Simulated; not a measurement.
# RbLuSe2: stress in a strained cell

Aim: deform RbLuSe2 (zz strain of +2 %) and compute stress, forces and field gradients with LAPW, PAW and all-electron datasets made for the crystal.

Method: DFT PBEsol, scalar-relativistic.

## Step 1: The structure to begin with

The structure is trigonal, space group R-3m (No. 166). Conventional cell: a = 4.129 Å, b = 4.129 Å, c = 23.614 Å, α = 90.00°, β = 90.00°, γ = 120.00°. Around Rb (site symmetry -3m) lie 6 Se at 3.38 Å. Lu (site symmetry -3m) is surrounded by 6 Se at 2.84 Å. Around Se (site symmetry 3m) lie 3 Lu at 2.84 Å and 3 Rb at 3.38 Å.

Coordinates:

```
CELL_PARAMETERS angstrom
2.06470 1.19206 7.87133
-2.06470 1.19206 7.87133
0.00000 -2.38411 7.87133
ATOMIC_POSITIONS crystal
Rb 0.00000 0.00000 0.00000
Lu 0.50000 0.50000 0.50000
Se 0.23179 0.23179 0.23179
Se 0.76821 0.76821 0.76821
```

Atoms are numbered in the order of the input: Rb1, Lu2, Se3, Se4.

## Step 2: After the deformation

Space group R-3m before, R-3m after.

## Step 3: LAPW, all electrons

File input.yaml:

```yaml
crystal:
  lattice:
    - [2.0647010171, 1.192055688, 8.0287566]
    - [-2.0647010171, 1.192055688, 8.0287566]
    - [0.0, -2.384111376, 8.0287566]
  atoms:
    - { symbol: Rb, position: [0.0, 0.0, 0.0] }
    - { symbol: Lu, position: [0.5, 0.5, 0.5] }
    - { symbol: Se, position: [0.23179, 0.23179, 0.23179] }
    - { symbol: Se, position: [0.76821, 0.76821, 0.76821] }
kpoints:
  mp_grid: { grid: [7, 7, 7] }
  band_path:
    path:
      - [0.0, 0.0, 0.0]
      - [0.5, 0.5, 0.5]
      - [0.8186371268, 0.1813628732, 0.5]
      - [0.5, -0.1813628732, 0.1813628732]
      - [0.5, 0.0, 0.0]
      - [0.0, 0.0, 0.0]
      - [0.3406814366, -0.3406814366, 0.0]
      - [0.6593185634, 0.0, 0.3406814366]
      - [0.5, 0.0, 0.5]
    npoints: 5
scf:
  occupations: { method: fermi_dirac, width: 0.03 }
hamiltonian:
  xc: pbesol
  pseudopotentials: { kind: all_electron, lapw: { basis_error: 0.001 } }
output:
  forces: true
  stress: true
  eigenvalues: true
```

Command:

```bash
$ dft run input.yaml --threads 1 --pin off --max-ram 4096MiB --backend cpu --events-out ev --progress --plain --runs-dir out
```

The program printed, cut to the lines that bear on the results:

```text
LAPW: plane waves up to 7.865 Å⁻¹, error target 1.0e-3 eV per atom; small_component_spin mean_spin; Se in spheres of 1.332 Å, 24 of its electrons in bands, Dirac shells []; Rb in spheres of 1.522 Å, 27 of its electrons in bands, Dirac shells []; Lu in spheres of 1.522 Å, 35 of its [...]
Pseudopotentials: kind: all_electron
Pseudopotential: Rb, LAPW, valence charge 27, Koelling and Harmon's equation, gaussian nucleus
Pseudopotential: Lu, LAPW, valence charge 35, Koelling and Harmon's equation, gaussian nucleus
Pseudopotential: Se, LAPW, valence charge 24, Koelling and Harmon's equation, gaussian nucleus
Functional definition: PBEsol
[...]
Crystal: 4 atoms, lattice volume = 118.564 Å³
Basis set: ecut = 235.69359193960435 eV, 969 PW (Γ), FFT grids on a1−a3, a2−a3, a3, exchange–correlation at level 2
Bands: 66, of which v1, the nominal top of the filled ones, is band 55 counted from 1 (54 counted from 0)
Symmetry: 12 space group operations
Space group: R-3m (ITA 166), of the structure as read, at distance tolerance 4.9e-5 Å
k-points: 44 of 343
[...]
SCF iter   1: F=—  HF=-609363.506838 eV  |F-HF|=—  |Δ(HF+E_count)|=         —  Δρ=2.78e-2  dr2=2.11e0  ethr=1.92e-3  ⟨swp⟩=2.0  Hψ=17882  notcnv=0
[...]
the basis was enlarged: its passes take 188.3 KiB over the memory plan, 1 of 1 planned eigensolver slots
[...]
SCF iter  10: F=-609362.740340 eV  HF=-609362.740340 eV  |F-HF|=3.53e-8  |Δ(HF+E_count)|=   1.43e-8  Δρ=5.92e-6  dr2=7.58e-8  ethr=3.43e-10  ⟨swp⟩=3.0  Hψ=9118  notcnv=0
[...]
NSCF: frozen V_eff on 41 k-points
SCF converged after 10 iterations
Free energy (F): -609362.740340 eV
[...]
E sigma→0 (E₀):  -609362.740340 eV
Fermi energy:    9.603981 eV
[...]
--- Forces (eV/Å), atoms counted from 1 ---
  atom   1  Rb     0.00000000    -0.00000000     0.00000000
  atom   2  Lu    -0.00000000     0.00000000     0.00000000
  atom   3  Se     0.00000000    -0.00000000    -0.27622954
  atom   4  Se     0.00000000     0.00000000     0.27622954
[...]
--- Stress (GPa, compression-positive) ---
       -1.695981       0.000000       0.000000
        0.000000      -1.695981      -0.000000
        0.000000       0.000000      -2.550709
  P = ⅓ Tr σ = -1.9809 GPa (-19.809 kbar)
--- Band table (eV; the first three rows and the last of 44) ---
[...]
```

Run time: 100 s. Hardware: 1 thread of Arm Neoverse V1, shared host; peak memory 0.69 GiB.

Read from it: pressure -1.98 GPa; gap 1.81 eV, indirect from Γ to F; largest force 0.276 eV/Å.

## Step 4: Frozen-core PAW

File input.yaml:

```yaml
crystal:
  lattice:
    - [2.0647010171, 1.192055688, 8.0287566]
    - [-2.0647010171, 1.192055688, 8.0287566]
    - [0.0, -2.384111376, 8.0287566]
  atoms:
    - { symbol: Rb, position: [0.0, 0.0, 0.0] }
    - { symbol: Lu, position: [0.5, 0.5, 0.5] }
    - { symbol: Se, position: [0.23179, 0.23179, 0.23179] }
    - { symbol: Se, position: [0.76821, 0.76821, 0.76821] }
kpoints:
  mp_grid: { grid: [7, 7, 7] }
scf:
  occupations: { method: fermi_dirac, width: 0.03 }
hamiltonian:
  xc: pbesol
  pseudopotentials: { kind: paw }
output:
  forces: true
  stress: true
  eigenvalues: true
  efg: { contact_densities: true }
```

Command:

```bash
$ dft run input.yaml --threads 1 --pin off --max-ram 4096MiB --backend cpu --events-out ev --progress --plain --runs-dir out
```

The program printed, cut to the lines that bear on the results:

```text
[...]
Rb, Lu: output.efg is read without spin–orbit coupling, which moves field gradients at and beside such atoms by some per cent and up to a factor of two; PAW files take it under magnetization.noncollinear and magnetization.spin_orbit
[...]
Pseudopotentials: kind: paw
Pseudopotential: Rb, paw, valence charge 9, recommended cutoff 420 eV (normal)
Pseudopotential: Lu, paw, valence charge 25, recommended cutoff 420 eV (normal)
Pseudopotential: Se, paw, valence charge 16, recommended cutoff 420 eV (normal)
Functional definition: PBEsol
[...]
Crystal: 4 atoms, lattice volume = 118.564 Å³
Basis set: ecut = 420 eV, 2271 PW (Γ), FFT grids on a1−a3, a2−a3, a3, exchange–correlation on 60×60×120 points (8 copies of the dense FFT grid, shifted against one another)
Bands: 40, of which v1, the nominal top of the filled ones, is band 33 counted from 1 (32 counted from 0)
[...]
--- Stress (GPa, compression-positive) ---
       -1.704023       0.000000       0.000000
        0.000000      -1.704023       0.000000
        0.000000       0.000000      -2.557126
  P = ⅓ Tr σ = -1.9884 GPa (-19.884 kbar)
--- PAW observables at the nuclei: V_zz in 10²¹ V/m², potentials from the cell's mean, atoms counted from 1 ---
  atom   1  Rb V_zz =    -5.741485   η = 0.0000   by run symmetry: allowed
            electrostatic potential = -5307.382918 V   contact ρ = 361344.727490 e/Å³
  atom   2  Lu V_zz =    +1.399701   η = 0.0000   by run symmetry: allowed
            electrostatic potential = -13863.584322 V   contact ρ = 6955998.848391 e/Å³
  atom   3  Se V_zz =    +0.032007   η = 0.0000   by run symmetry: allowed
            electrostatic potential = -4710.856169 V   contact ρ = 262387.972682 e/Å³
  atom   4  Se V_zz =    +0.032007   η = 0.0000   by run symmetry: allowed
            electrostatic potential = -4710.856169 V   contact ρ = 262387.972682 e/Å³
--- Band table (eV; the first three rows and the last of 44) ---
[...]
```

It took 17 s on 1 thread of Arm Neoverse V1, shared host; peak memory 0.55 GiB.

Result: pressure -1.99 GPa; gap on the k mesh 1.85 eV (an odd mesh misses the zone boundary); largest force 0.277 eV/Å; Vzz Rb1 -5.74 (η = 0.00), Lu2 1.40 (η = 0.00), Se3 0.03 (η = 0.00) (10²¹ V/m²).

## Step 5: Datasets made for this crystal

Edit input.yaml of step 4 so:

```diff
@@ -16,3 +16,3 @@
   xc: pbesol
-  pseudopotentials: { kind: paw }
+  pseudopotentials: { kind: all_electron, datasets: crystal }
 output:
```

Command:

```bash
$ dft run input.yaml --threads 1 --pin off --max-ram 4096MiB --backend cpu --events-out ev --progress --plain --runs-dir out
```

The program printed, cut to the lines that bear on the results:

```text
[...]
Rb, Lu: output.efg is read without spin–orbit coupling, which moves field gradients at and beside such atoms by some per cent and up to a factor of two; PAW files take it under magnetization.noncollinear and magnetization.spin_orbit
[...]
Pseudopotentials: kind: all_electron
Pseudopotential: Rb, paw, valence charge 9, recommended cutoff 340 eV (normal), Koelling and Harmon's equation, gaussian nucleus
Pseudopotential: Lu, paw, valence charge 25, recommended cutoff 340 eV (normal), Koelling and Harmon's equation, gaussian nucleus
Pseudopotential: Se, paw, valence charge 16, recommended cutoff 340 eV (normal), Koelling and Harmon's equation, gaussian nucleus
Functional definition: PBEsol
[...]
Crystal: 4 atoms, lattice volume = 118.564 Å³
[...]
--- Stress (GPa, compression-positive) ---
       -1.697767       0.000000      -0.000000
        0.000000      -1.697767       0.000000
       -0.000000       0.000000      -2.552324
  P = ⅓ Tr σ = -1.9826 GPa (-19.826 kbar)
--- PAW observables at the nuclei: V_zz in 10²¹ V/m², potentials from the cell's mean, atoms counted from 1 ---
  atom   1  Rb V_zz =    -5.662747   η = 0.0000   by run symmetry: allowed
            electrostatic potential = -5305.504204 V   contact ρ = 361413.720209 e/Å³
  atom   2  Lu V_zz =    +1.532508   η = 0.0000   by run symmetry: allowed
            electrostatic potential = -13860.891925 V   contact ρ = 6952878.064441 e/Å³
  atom   3  Se V_zz =    +0.038735   η = 0.0000   by run symmetry: allowed
            electrostatic potential = -4709.205147 V   contact ρ = 262455.945722 e/Å³
  atom   4  Se V_zz =    +0.038735   η = 0.0000   by run symmetry: allowed
            electrostatic potential = -4709.205147 V   contact ρ = 262455.945722 e/Å³
--- Band table (eV; the first three rows and the last of 44) ---
[...]
```

Wall time 45 s (1 thread of Arm Neoverse V1, shared host); peak memory 1.1 GiB.

This run gives: pressure -1.98 GPa; gap on the k mesh 1.85 eV (an odd mesh misses the zone boundary); largest force 0.276 eV/Å; Vzz Rb1 -5.66 (η = 0.00), Lu2 1.53 (η = 0.00), Se3 0.04 (η = 0.00) (10²¹ V/m²).

## Step 6: Side by side

Stress (GPa, compression positive):

| method | xx | yy | zz | yz | xz | xy |
| --- | --- | --- | --- | --- | --- | --- |
| LAPW | -1.70 | -1.70 | -2.55 | 0.00 | 0.00 | 0.00 |
| PAW | -1.70 | -1.70 | -2.56 | 0.00 | 0.00 | 0.00 |
| crystal datasets | -1.70 | -1.70 | -2.55 | 0.00 | 0.00 | 0.00 |

Forces (eV/Å):

| atom | LAPW x | LAPW y | LAPW z | PAW x | PAW y | PAW z | crystal datasets x | crystal datasets y | crystal datasets z |
| --- | --- | --- | --- | --- | --- | --- | --- | --- | --- |
| Rb1 | 0.000 | 0.000 | 0.000 | 0.000 | 0.000 | 0.000 | 0.000 | 0.000 | 0.000 |
| Lu2 | 0.000 | 0.000 | 0.000 | 0.000 | 0.000 | 0.000 | 0.000 | 0.000 | 0.000 |
| Se3 | 0.000 | 0.000 | -0.276 | 0.000 | 0.000 | -0.277 | 0.000 | 0.000 | -0.276 |
| Se4 | 0.000 | 0.000 | 0.276 | 0.000 | 0.000 | 0.277 | 0.000 | 0.000 | 0.276 |

| method | pressure (GPa) | gap on the k mesh (eV) | largest force (eV/Å) | Vzz Rb1 (10²¹ V/m²) | Vzz Lu2 (10²¹ V/m²) | Vzz Se3 (10²¹ V/m²) | SCF cycles, by the record's count |
| --- | --- | --- | --- | --- | --- | --- | --- |
| LAPW | -1.98 | 1.85 | 0.276 | – | – | – | 10 |
| PAW | -1.99 | 1.85 | 0.277 | -5.74 | 1.40 | 0.03 | 8 |
| crystal datasets | -1.98 | 1.85 | 0.276 | -5.66 | 1.53 | 0.04 | 11 |

## Step 7: Summary of results

```
                                 quantity                                              value
                                 pressure  LAPW -1.98, PAW -1.99, crystal datasets -1.98 GPa
largest shear or deviatoric stress (LAPW)                                           0.57 GPa
```

The largest part of the stress beyond the pressure is 0.57 GPa in size, in the zz component; the atoms are carried along and not relaxed. No run of the undeformed cell stands beside it, so pressure and stress hold what the given cell had before the change, as far as its symmetry allows. PAW: stress within 0.01 GPa of LAPW, forces within 1 meV/Å. Crystal datasets: stress within 0.01 GPa of LAPW, forces within 1 meV/Å. Spin-orbit coupling is left out, though the cell holds Lu; in elements this heavy it can shift bands and gaps by tenths of an eV.

These are semilocal Kohn-Sham gaps, which aren't the measured quantity. Such gaps usually fall short of the measured ones.
